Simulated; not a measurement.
# In2O3: F on a O site, part 2 of 4

What does F on a O site do to the electrons of In2O3 (R-3c host)? The defect is relaxed in a supercell and its densities are compared with the perfect crystal's.

DFT PBE, scalar-relativistic, plane waves, PAW.

**4. The neutral defect**

Input file input.yaml:

```yaml
crystal:
  lattice:
    - [-5.487, -3.167921, 4.836667]
    - [5.487, -3.167921, 4.836667]
    - [0.0, 6.335842, 4.836667]
  atoms:
    - { symbol: In, position: [0.357408564, 0.3595797655, 0.3609902909] }
    - { symbol: In, position: [0.861593502, 0.857388153, 0.3514619068] }
    - { symbol: In, position: [0.8678123624, 0.3563369176, 0.8632348711], spin: 0.2 }
    - { symbol: In, position: [0.3574542638, 0.8593249056, 0.8583244368] }
    - { symbol: In, position: [0.1426309278, 0.1382377009, 0.1493234049] }
    - { symbol: In, position: [0.6404820947, 0.6425595851, 0.1396015871] }
    - { symbol: In, position: [0.6432481435, 0.1319709374, 0.637351832], spin: 0.2 }
    - { symbol: In, position: [0.140000171, 0.6419013807, 0.6419214935] }
    - { symbol: In, position: [0.6485689654, 0.6581984324, 0.6384350119], spin: 0.2 }
    - { symbol: In, position: [0.1369924383, 0.1382834742, 0.6373597171] }
    - { symbol: In, position: [0.1443596587, 0.6399642831, 0.1423319586] }
    - { symbol: In, position: [0.6397931844, 0.1433590784, 0.1425462342] }
    - { symbol: In, position: [0.8612560015, 0.862924395, 0.8632195077] }
    - { symbol: In, position: [0.3415035433, 0.351039629, 0.8621817115], spin: 0.2 }
    - { symbol: In, position: [0.3597507223, 0.8553508437, 0.3580433278] }
    - { symbol: In, position: [0.8564977923, 0.3599729027, 0.3581517643] }
    - { symbol: F, position: [0.5927580589, 0.4069489126, 0.7503637275], spin: 0.2 }
    - { symbol: O, position: [0.1038130783, 0.8956134152, 0.7500790081] }
    - { symbol: O, position: [0.1013926231, 0.3963000864, 0.2510572309] }
    - { symbol: O, position: [0.6035392099, 0.8984734376, 0.2496457522] }
    - { symbol: O, position: [0.7478990129, 0.6029546028, 0.3973819481] }
    - { symbol: O, position: [0.25324044, 0.1008207892, 0.398672172] }
    - { symbol: O, position: [0.2503160585, 0.599639636, 0.8970376041] }
    - { symbol: O, position: [0.7442932586, 0.1087440832, 0.8939662129] }
    - { symbol: O, position: [0.3998985598, 0.7491255126, 0.603279392] }
    - { symbol: O, position: [0.8911615897, 0.255279614, 0.6066593939] }
    - { symbol: O, position: [0.89892319, 0.7468592041, 0.1019334312] }
    - { symbol: O, position: [0.3968225578, 0.2519870804, 0.1032662607] }
    - { symbol: O, position: [0.3984255256, 0.6014975005, 0.250118422] }
    - { symbol: O, position: [0.8954883768, 0.1044550286, 0.2503694422] }
    - { symbol: O, position: [0.8940695654, 0.5997495821, 0.7528197481] }
    - { symbol: O, position: [0.3999039904, 0.1054301498, 0.7478617296] }
    - { symbol: O, position: [0.2464011817, 0.3958961449, 0.6056792891] }
    - { symbol: O, position: [0.7648546826, 0.8985333233, 0.600069439] }
    - { symbol: O, position: [0.7464977269, 0.3982455599, 0.0989185859] }
    - { symbol: O, position: [0.2509855286, 0.896006511, 0.1028575618] }
    - { symbol: O, position: [0.6016043211, 0.2533664838, 0.4016867416] }
    - { symbol: O, position: [0.1037275635, 0.7487090886, 0.3975334145] }
    - { symbol: O, position: [0.1012419147, 0.2347099829, 0.900649579] }
    - { symbol: O, position: [0.6036751388, 0.7534849205, 0.8948566955] }
magnetization:
  spin_polarized: true
basis:
  ecutwfc: 420
  fft_grid_basis: typed
kpoints:
  mp_grid: { grid: [3, 3, 3] }
hamiltonian:
  xc: pbe
  pseudopotentials: { kind: paw }
scf:
  occupations: { method: gaussian, width: 0.05 }
output:
  forces: true
  stress: false
  eigenvalues: true
  bader: true
  write_density: true
  volumetric_format: npy
  populations: true
```

On the command line:

```sh
$ dft run input.yaml --threads 4 --pin off --max-ram 10240MiB --backend cpu --events-out ev --progress --plain --runs-dir out
```

The log of the run:

```text
Warning: RAYON_NUM_THREADS=4 ignored (pool sized by the plan → 4); use --threads N
Engine: dft, aarch64-unknown-linux-gnu
Pseudopotentials: kind: paw
Pseudopotential: In, paw, valence charge 13, recommended cutoff 420 eV (normal), In.paw
Pseudopotential: F, paw, valence charge 7, recommended cutoff 420 eV (normal), F.paw
Pseudopotential: O, paw, valence charge 6, recommended cutoff 420 eV (normal), O.paw
Functional definition: PBE
  parameter kappa = 0.804
  parameter beta = 0.06672455060314922
  exchange = pbe_x(kappa = kappa, mu = beta*pi^2/3)
  correlation = pbe_c(beta = beta)
Crystal: 40 atoms, lattice volume = 504.437 Å³
Basis set: ecut = 420 eV, 9899 PW (Γ), exchange–correlation on 108×108×108 points (8 copies of the dense FFT grid, shifted against one another)
Bands: 217, of which v1, the nominal top of the filled ones, is band 177 counted from 1 (176 counted from 0)
Symmetry: 1 space group operations
Space group: P1 (ITA 1), of the structure as read, at distance tolerance 8.0e-5 Å
Magnetic group: BNS 1.1 (UNI 1), of the structure as read, at distance tolerance 8.0e-5 Å
k-points: 14 of 27 (time reversal used)
Non-local potential: In, projectors of the file, l = 0: 2, l = 1: 2, l = 2: 2, l = 3: 2
Non-local potential: F, projectors of the file, l = 0: 2, l = 1: 2, l = 2: 1
Non-local potential: O, projectors of the file, l = 0: 2, l = 1: 2, l = 2: 1
PAW form: soft (Blöchl's): semilocal exchange-correlation on the pseudo side does not see the compensation charge
PAW one-centre angular grid: In, 590 points (default); XC on 64 Gauss nodes
PAW one-centre angular grid: F, 110 points (default); XC on 64 Gauss nodes
PAW one-centre angular grid: O, 110 points (default); XC on 64 Gauss nodes
Initial density: superposition of atomic densities (chi_scale 0.1, normalization cell, long waves kept (reshape's long-wave potential 0.37 eV rms))
Starting moments: Σ|m| = 1 μB on 5 of 40 sites
Initial wavefunctions: pseudopotential atomic-orbital guess
Functional: x = pbe(κ = 0.804, μ = 0.2195149727645171), c = pbe(β = 0.06672455060314922)
SCF iter   1: F=—  HF=-103439.523700 eV  |F-HF|=—  |Δ(HF+E_count)|=         —  Δρ=6.36e-2 (↑5.87e-2 ↓6.36e-2)  dr2=8.72e1  dr2_m=1.54e-1  M=0.402 μB ∫|m|=0.457 μB  β_m=0.30  ethr=3.10e-3  ⟨swp⟩=5.9  Hψ=22362  notcnv=0  defer=137
preconditioner: auto → Kerker (q_TF=auto, 2.571 Å⁻¹)  [metal: Δε(μ)=0.012 eV  Ē_g=16.970 eV  σ=0.050 eV  W_gap=0.13  n_scr=152 (ndim 8)  ℏωp=31.1 eV  f_vac=0.000  D(μ)=5.80/eV (n_scr^D=26)]
spin=Collinear: Kerker preconditioning applied to the charge; magnetization (m = ρ↑ − ρ↓) channel mixes plain (no charge-response kernel on spin).
SCF iter   2: F=—  HF=-103430.663600 eV  |F-HF|=—  |Δ(HF+E_count)|=    8.86e0  Δρ=2.85e-2 (↑2.62e-2 ↓2.85e-2)  dr2=1.47e1  dr2_m=9.93e-2  M=0.016 μB ∫|m|=0.088 μB  β_m=0.30  ethr=3.10e-3  ⟨swp⟩=2.8  Hψ=12212  notcnv=0  defer=976
preconditioner: auto → Resta (q_TF=auto, 2.571 Å⁻¹)  ε∞=4.4  [insulator: Δε(μ)=0.100 eV  Ē_g=16.844 eV  σ=0.050 eV  W_gap=0.82  n_scr=152 (ndim 8)  ℏωp=31.1 eV  f_vac=0.000  D(μ)=3.18/eV (n_scr^D=6)  ε∞_Penn≈4.4]
spin=Collinear: Resta preconditioning applied to the charge; magnetization (m = ρ↑ − ρ↓) channel mixes plain (no charge-response kernel on spin).
SCF iter   3: F=—  HF=-103428.220849 eV  |F-HF|=—  |Δ(HF+E_count)|=    2.44e0  Δρ=1.80e-2 (↑1.69e-2 ↓1.80e-2)  dr2=7.10e0  dr2_m=5.45e-2  M=0.012 μB ∫|m|=0.065 μB  β_m=0.30  ethr=3.10e-3  ⟨swp⟩=2.1  Hψ=7157  notcnv=0  defer=974
SCF iter   4: F=—  HF=-103426.236724 eV  |F-HF|=—  |Δ(HF+E_count)|=    1.98e0  Δρ=6.74e-3 (↑6.74e-3 ↓5.67e-3)  dr2=8.46e-1  dr2_m=2.96e-2  M=0.009 μB ∫|m|=0.048 μB  β_m=0.30  ethr=2.01e-3  ⟨swp⟩=2.9  Hψ=12413  notcnv=0  defer=974
SCF iter   5: F=—  HF=-103426.107745 eV  |F-HF|=—  |Δ(HF+E_count)|=   1.29e-1  Δρ=3.56e-3 (↑3.37e-3 ↓3.56e-3)  dr2=1.95e-1  dr2_m=1.60e-2  M=0.007 μB ∫|m|=0.037 μB  β_m=0.30  ethr=2.40e-4  ⟨swp⟩=3.7  Hψ=7686  notcnv=0  defer=974
SCF iter   6: F=—  HF=-103426.096401 eV  |F-HF|=—  |Δ(HF+E_count)|=   1.13e-2  Δρ=2.31e-3 (↑2.11e-3 ↓2.31e-3)  dr2=3.91e-2  dr2_m=8.52e-3  M=0.005 μB ∫|m|=0.028 μB  β_m=0.30  ethr=5.52e-5  ⟨swp⟩=2.6  Hψ=11986  notcnv=0  defer=980
SCF iter   7: F=—  HF=-103426.095233 eV  |F-HF|=—  |Δ(HF+E_count)|=   1.17e-3  Δρ=1.20e-3 (↑1.15e-3 ↓1.20e-3)  dr2=5.91e-3  dr2_m=4.55e-3  M=0.004 μB ∫|m|=0.021 μB  β_m=0.30  ethr=1.11e-5  ⟨swp⟩=2.0  Hψ=9722  notcnv=0  defer=980
Mixer restart at iter 7: flushing history
spin-set hold released at iteration 7 (site moments contracting): the magnetisation degrees of freedom join the quasi-Newton model from the next iteration; the mixer history was flushed
SCF iter   8: F=—  HF=-103426.095989 eV  |F-HF|=—  |Δ(HF+E_count)|=   7.57e-4  Δρ=8.79e-4 (↑8.45e-4 ↓8.79e-4)  dr2=3.42e-3  dr2_m=2.43e-3  M=0.003 μB ∫|m|=0.017 μB  β_m=0.65  ethr=1.67e-6  ⟨swp⟩=1.1  Hψ=5100  notcnv=0  defer=980
SCF iter   9: F=—  HF=-103426.098307 eV  |F-HF|=—  |Δ(HF+E_count)|=   2.32e-3  Δρ=1.59e-4 (↑1.59e-4 ↓1.50e-4)  dr2=4.27e-4  dr2_m=2.62e-5  M=0.000 μB ∫|m|=0.003 μB  β_m=0.70  ethr=9.68e-7  ⟨swp⟩=2.0  Hψ=9965  notcnv=0  defer=980
SCF iter  10: F=—  HF=-103426.098467 eV  |F-HF|=—  |Δ(HF+E_count)|=   1.60e-4  Δρ=9.23e-5 (↑8.16e-5 ↓9.23e-5)  dr2=1.60e-4  dr2_m=2.04e-6  M=-0.000 μB ∫|m|=0.001 μB  β_m=0.68  ethr=1.21e-7  ⟨swp⟩=2.0  Hψ=10044  notcnv=0  defer=980
SCF iter  11: F=—  HF=-103426.098499 eV  |F-HF|=—  |Δ(HF+E_count)|=   3.22e-5  Δρ=2.26e-5 (↑2.26e-5 ↓2.15e-5)  dr2=1.39e-5  dr2_m=6.02e-7  M=-0.000 μB ∫|m|=0.000 μB  β_m=0.84  ethr=4.53e-8  ⟨swp⟩=2.0  Hψ=10044  notcnv=0  defer=980
SCF iter  12: F=—  HF=-103426.099190 eV  |F-HF|=—  |Δ(HF+E_count)|=   6.91e-4  Δρ=1.46e-5 (↑1.46e-5 ↓1.37e-5)  dr2=3.27e-6  dr2_m=4.75e-8  M=-0.000 μB ∫|m|=0.000 μB  β_m=0.73  ethr=3.93e-9  ⟨swp⟩=2.0  Hψ=10672  notcnv=0  defer=980
SCF iter  13: F=—  HF=-103426.099190 eV  |F-HF|=—  |Δ(HF+E_count)|=   3.53e-7  Δρ=4.87e-6 (↑4.78e-6 ↓4.87e-6)  dr2=3.11e-7  dr2_m=3.08e-8  M=0.000 μB ∫|m|=0.000 μB  β_m=0.78  ethr=9.28e-10  ⟨swp⟩=2.0  Hψ=10021  notcnv=0  defer=980
SCF iter  14: F=—  HF=-103426.099190 eV  |F-HF|=—  |Δ(HF+E_count)|=   8.10e-8  Δρ=1.70e-6 (↑1.13e-6 ↓1.70e-6)  dr2=3.05e-8  dr2_m=2.73e-9  M=0.000 μB ∫|m|=0.000 μB  β_m=0.83  ethr=2.83e-11  ⟨swp⟩=12.2  Hψ=29887  notcnv=0
SCF iter  15: F=-103426.099190 eV  HF=-103426.099190 eV  |F-HF|=8.41e-9  |Δ(HF+E_count)|=   1.54e-8  Δρ=8.86e-7 (↑8.86e-7 ↓8.02e-7)  dr2=1.22e-8  dr2_m=7.41e-11  M=0.000 μB ∫|m|=0.000 μB  ethr=8.65e-12  ⟨swp⟩=3.1  Hψ=14767  notcnv=0
SCF 1 converged in 15 iterations: F = -103426.099190 eV  dr2 = 1.22e-8
WARN: the starting moments were not kept: the SCF closed with an absolute magnetisation of 1.0e-5 μB, where they sum to 1 μB in size (5 sites). That is at most 0.1 of that sum. Measured as dr2_m measures the in/out step, that magnetisation stands 1.1e-11 eV from none, at or under the dr2_threshold of 1.0e-7 eV: it is no larger than a step whose dr2_m would equal this threshold. The system may hold no moment; this SCF shows only that its start led to no more than that. To try another start: raise the starting moments (crystal.atoms[].spin, magnetization.per_species, magnetization.initial_magnetization, or on a non-collinear deck that types none of these the spinor_matrix: blocks that start its atoms; where the total moment is fixed, keep their sum and leave initial_magnetization as it is; typed ones take the place of any that the run laid by itself, positive ones on a crystal's lanthanoids without a Hubbard term where scf.initial_density.shell_occupations: [] is typed) or, if the notice of its spin-set hold's release reads "site moments contracting" or "site moments show no strong build", lengthen the hold (scf.mixing.spin_hold: { on: { confirm: 4 } }). Each may lead to a state that holds a moment. A second SCF, from the converged charge density, with the starting moments and any scf.initial_density.shell_occupations laid on it anew, would have followed, and was not run: the deck does not ask for one (magnetization.retry_lost_moments is false, the default). To let it run, set magnetization.retry_lost_moments: true and run the deck again, where that key's refused combinations let it; where memory then withholds it, that run's warning says so.
SCF converged after 15 iterations
Magnetization: 0.0000 μB (176.5000 up, 176.5000 down)
Absolute magnetization: 0.0000 μB (∫|ρ↑−ρ↓|, with the PAW one-centre terms)
Spin contamination: 0.0000 ħ² per cell (⟨S²⟩ above its minimum at these occupations)
Per-site moments (μB) at R_I (Å): [(-1.8545173713288063e-9, 0.871521382734507), (-4.672703466429457e-9, 0.8718916393219444), (5.970836532972696e-9, 0.858362288047058), (-5.672297919037434e-10, 0.8716963266607436), (-6.026283222300191e-9, 0.8720127728068006), (-2.6294997380447896e-9, 0.8715363359065798), (5.612521130905796e-9, 0.8582859509406536), (-2.893936044804129e-10, 0.8714281002148418), (-8.675631974507878e-9, 0.8658172458174581), (5.049756050382361e-9, 0.8666106774826873), (4.3320584286660425e-9, 0.8753528687918198), (-5.433333665478558e-9, 0.8709820473916399), (5.603426038167849e-9, 0.8665680918478482), (-9.117064980588616e-9, 0.8656799583742047), (4.935821548340652e-9, 0.8754393255493536), (-4.434888364843096e-9, 0.8709522992189411), (-1.0714912248545918e-6, 0.9102260130396667), (-1.028868529159084e-8, 0.8716422395401349), (-1.9956658956817375e-8, 0.873298650712411), (-1.8611022853218744e-8, 0.8732374909886319), (2.240109898140258e-7, 0.8658172458174581), (-1.4582371383539634e-8, 0.8666106774826873), (2.498891425637576e-7, 0.8670366962427791), (2.8281246003950546e-7, 0.8805252838938792), (2.4972564476126935e-7, 0.867166474205239), (2.8318674331298527e-7, 0.8805458975889197), (-1.569079110281629e-8, 0.8665680918478482), (2.2303968638307596e-7, 0.8656799583742047), (-2.993813087393776e-8, 0.871521382734507), (-1.713235537443598e-8, 0.8718916393219444), (4.203436312322611e-7, 0.8679720167532434), (4.220552789079009e-7, 0.8679996208864271), (1.6167247314633245e-7, 0.8757826898311509), (2.2629678220872023e-7, 0.8582859509406536), (1.738436402657548e-7, 0.8670147568030939), (-1.6391350451620014e-8, 0.8716963266607436), (1.7460327510706752e-7, 0.8669110984980161), (-1.648092809678008e-8, 0.8714281002148418), (2.265038884043478e-7, 0.858362288047058), (1.6325268096842043e-7, 0.8759519509010788)]
Free energy (F): -103426.099190 eV
Harris-Foulkes:  -103426.099190 eV  (|F-HF|=8.41e-9)
Internal energy: -103426.095461 eV  (E = F + TS)
E sigma→0 (E₀):  -103426.097325 eV
Entropy (-TS):   -0.003729 eV (-0.093 meV/atom)
Fermi energy:    11.911814 eV
--- Per-component energies (eV) ---
  E_band       = 152.466278
  E_kinetic    = 8182.939702
  E_local      = -23627.957537  (includes V_loc(G=0)·N_el)
  E_nonlocal   = 7122.630708
  E_hartree    = 9099.735288
  E_xc         = -5206.330053
  E_vxc        = -3843.762860  (∫ρ·V_xc dr)
  E_paw        = -70409.132430  (= ΣΔE_a)
  E_vpaw       = -5880.912322  (= ΣTr[D̂ρ^β])
  E_aug_tail   = 0.057749  (compensation charges beyond the density's cutoff)
  E_ewald      = -28588.038887
  E_smearing   = -0.003729  (= −TS)
  E_closure    = -0.000000  (closes the sum)
  Σ components = -103426.099190   (vs F -103426.099190, Δ=0.00e0)
--- Forces (eV/Å), atoms counted from 1 ---
  atom   1  In     0.00639323     0.00836920    -0.03254177
  atom   2  In    -0.00448884     0.00699770    -0.00047956
  atom   3  In    -0.01353444     0.00629094     0.00297164
  atom   4  In     0.02213453    -0.01228628     0.00999992
  atom   5  In    -0.00158745    -0.00755429    -0.01203627
  atom   6  In     0.00632241    -0.00891165     0.02205728
  atom   7  In    -0.01450863    -0.00397403     0.00104930
  atom   8  In     0.02314595     0.01371455     0.00630929
  atom   9  In    -0.01875412     0.02252160    -0.03281601
  atom  10  In     0.03217350    -0.01106568     0.03191442
  atom  11  In     0.00091606    -0.00939802    -0.00025252
  atom  12  In     0.00453165     0.00015505    -0.01705437
  atom  13  In     0.02582222     0.00881242    -0.03358494
  atom  14  In    -0.02035019    -0.02637614     0.03198858
  atom  15  In    -0.00662989     0.01295706     0.00291555
  atom  16  In     0.00668457    -0.00424478     0.01822444
  atom  17  F      0.01084248    -0.00048146    -0.00195416
  atom  18  O      0.01900483    -0.00112292     0.00569850
  atom  19  O     -0.00614995    -0.00521595    -0.00178306
  atom  20  O     -0.00553724     0.00389464     0.00464574
  atom  21  O     -0.01599333    -0.01100644     0.01342865
  atom  22  O      0.01639190     0.02617316    -0.00506884
  atom  23  O     -0.00036512     0.00430239    -0.01116045
  atom  24  O     -0.02021698    -0.00158527     0.00869831
  atom  25  O     -0.00436466    -0.00086909     0.01546568
  atom  26  O     -0.01635444     0.00322667    -0.01045975
  atom  27  O      0.01198941    -0.02669576     0.00508014
  atom  28  O     -0.01969660     0.01014097    -0.00958800
  atom  29  O     -0.00658244     0.00386920    -0.00303036
  atom  30  O     -0.01279830     0.00064557    -0.00375042
  atom  31  O     -0.01253912    -0.01796371    -0.01093599
  atom  32  O     -0.01038562     0.01476862     0.01117412
  atom  33  O     -0.00863387    -0.00388285    -0.01742658
  atom  34  O      0.02488021    -0.00052019     0.02562644
  atom  35  O     -0.00288037     0.00640242     0.00236144
  atom  36  O     -0.00044832    -0.00383998    -0.01750610
  atom  37  O     -0.00179794    -0.00393114    -0.00072121
  atom  38  O     -0.00082402     0.00261513     0.01665510
  atom  39  O      0.02578655    -0.00355279    -0.03076989
  atom  40  O     -0.01158747     0.00862097     0.01665574
  max |Σ_I F_I| component: 1.01e-5 eV/Å
--- Band table (eV; the first three rows and the last of 28) ---
[... 4 lines left out ...]
--- Löwdin populations: 40 sites ---
  site symbol       q [e]    m [muB]
     0     In     11.8399    -0.0000
     1     In     11.8440    -0.0000
     2     In     11.8384    -0.0000
     3     In     11.8441    -0.0000
     4     In     11.8440    -0.0000
     5     In     11.8399    -0.0000
     6     In     11.8383    -0.0000
     7     In     11.8441    -0.0000
     8     In     11.8208     0.0000
     9     In     11.8445    -0.0000
    10     In     11.8451    -0.0000
    11     In     11.8441    -0.0000
    12     In     11.8443    -0.0000
    13     In     11.8206     0.0000
    14     In     11.8450    -0.0000
    15     In     11.8442    -0.0000
    16      F      7.4379    -0.0000
    17      O      6.7366    -0.0000
    18      O      6.7438    -0.0000
    19      O      6.7439    -0.0000
    20      O      6.7431     0.0000
    21      O      6.7407    -0.0000
    22      O      6.7441     0.0000
    23      O      6.7391     0.0000
    24      O      6.7441     0.0000
    25      O      6.7391     0.0000
    26      O      6.7406    -0.0000
    27      O      6.7431     0.0000
    28      O      6.7419    -0.0000
    29      O      6.7461    -0.0000
    30      O      6.7381     0.0000
    31      O      6.7382     0.0000
    32      O      6.7418     0.0000
    33      O      6.7484     0.0000
    34      O      6.7422     0.0000
    35      O      6.7440    -0.0000
    36      O      6.7421     0.0000
    37      O      6.7439    -0.0000
    38      O      6.7485     0.0000
    39      O      6.7420     0.0000
  spilling = 0.002962 (of n_electrons = 353.000000)
--- Bader charges: 40 sites ---
  site symbol  charge [e]  shift [e]    m [muB]
     0     In      1.8290     0.0012     0.0000
     1     In      1.8286     0.0014     0.0000
     2     In      1.8193     0.0019     0.0000
     3     In      1.8248     0.0011     0.0000
     4     In      1.8288     0.0014     0.0000
     5     In      1.8292     0.0012     0.0000
     6     In      1.8193     0.0019     0.0000
     7     In      1.8246     0.0011     0.0000
     8     In      1.8461     0.0016     0.0000
     9     In      1.8147     0.0011     0.0000
    10     In      1.8262     0.0012     0.0000
    11     In      1.8265     0.0012     0.0000
    12     In      1.8148     0.0011     0.0000
    13     In      1.8463     0.0016     0.0000
    14     In      1.8264     0.0012     0.0000
    15     In      1.8265     0.0012     0.0000
    16      F     -0.7906     0.0005     0.0000
    17      O     -1.2283     0.0011     0.0000
    18      O     -1.2399     0.0008     0.0000
    19      O     -1.2399     0.0008     0.0000
    20      O     -1.2359     0.0010     0.0000
    21      O     -1.2356     0.0011     0.0000
    22      O     -1.2382     0.0009     0.0000
    23      O     -1.2326     0.0006     0.0000
    24      O     -1.2383     0.0009     0.0000
    25      O     -1.2327     0.0006     0.0000
    26      O     -1.2354     0.0011     0.0000
    27      O     -1.2359     0.0010     0.0000
    28      O     -1.2357     0.0011     0.0000
    29      O     -1.2434     0.0010     0.0000
    30      O     -1.2299     0.0008     0.0000
    31      O     -1.2299     0.0008     0.0000
    32      O     -1.2355     0.0008     0.0000
    33      O     -1.2449     0.0014     0.0000
    34      O     -1.2344     0.0010     0.0000
    35      O     -1.2396     0.0009     0.0000
    36      O     -1.2343     0.0010     0.0000
    37      O     -1.2395     0.0010     0.0000
    38      O     -1.2450     0.0014     0.0000
    39      O     -1.2356     0.0008     0.0000
  estimated error of the sums over rays = 3.7e-4 e
```

Run time: 6.4 min. Hardware: 4 threads of Arm Neoverse V1, shared host; peak memory 3.6 GiB.

Density of the defect cell less that of the perfect one in a lattice plane of the grid's cell (edges 7.97 and 7.97 Å, at 0.396 of the third edge), which holds F and O.

Ten even steps from ' ' (-2.21 e/Å³) to '@' (5.11 e/Å³):
```
----::::----------::::::::::::------::::--------
--::::::------==--....::::::::::::::::::::====--
----::::------==::    ::::::::::::::::....--==--
----------------::....::::==++--::::::::..::----
----------------::::::::--++@@**::::::::::::----
------------------::::::----++--::::::::::------
----------------::::::::::::::::::::::----------
------------::::::::----::::::::::::------------
----------::::::::::----------::----------------
----------::::::::------------------------------
------------------------------------------------
------------------------------------------------
------------------------------------------------
------------::::::::::::------------------------
--::----------::::::::--------------------------
--::::::::------------------------::::::::::----
----::::----------------------------::::::::----
--------------------------------------::::::----
--------------------------------------::::------
--------------------::--------------------------
```
Columns run along the first of these edges and rows up along the second, over one cell in 24 and 20 even steps from the bottom left corner. Atoms in the plane (fractional): F at (0.59, 0.75), O at (0.10, 0.25), O at (0.25, 0.61), O at (0.75, 0.10).

(Continued in part 3 of 4.)
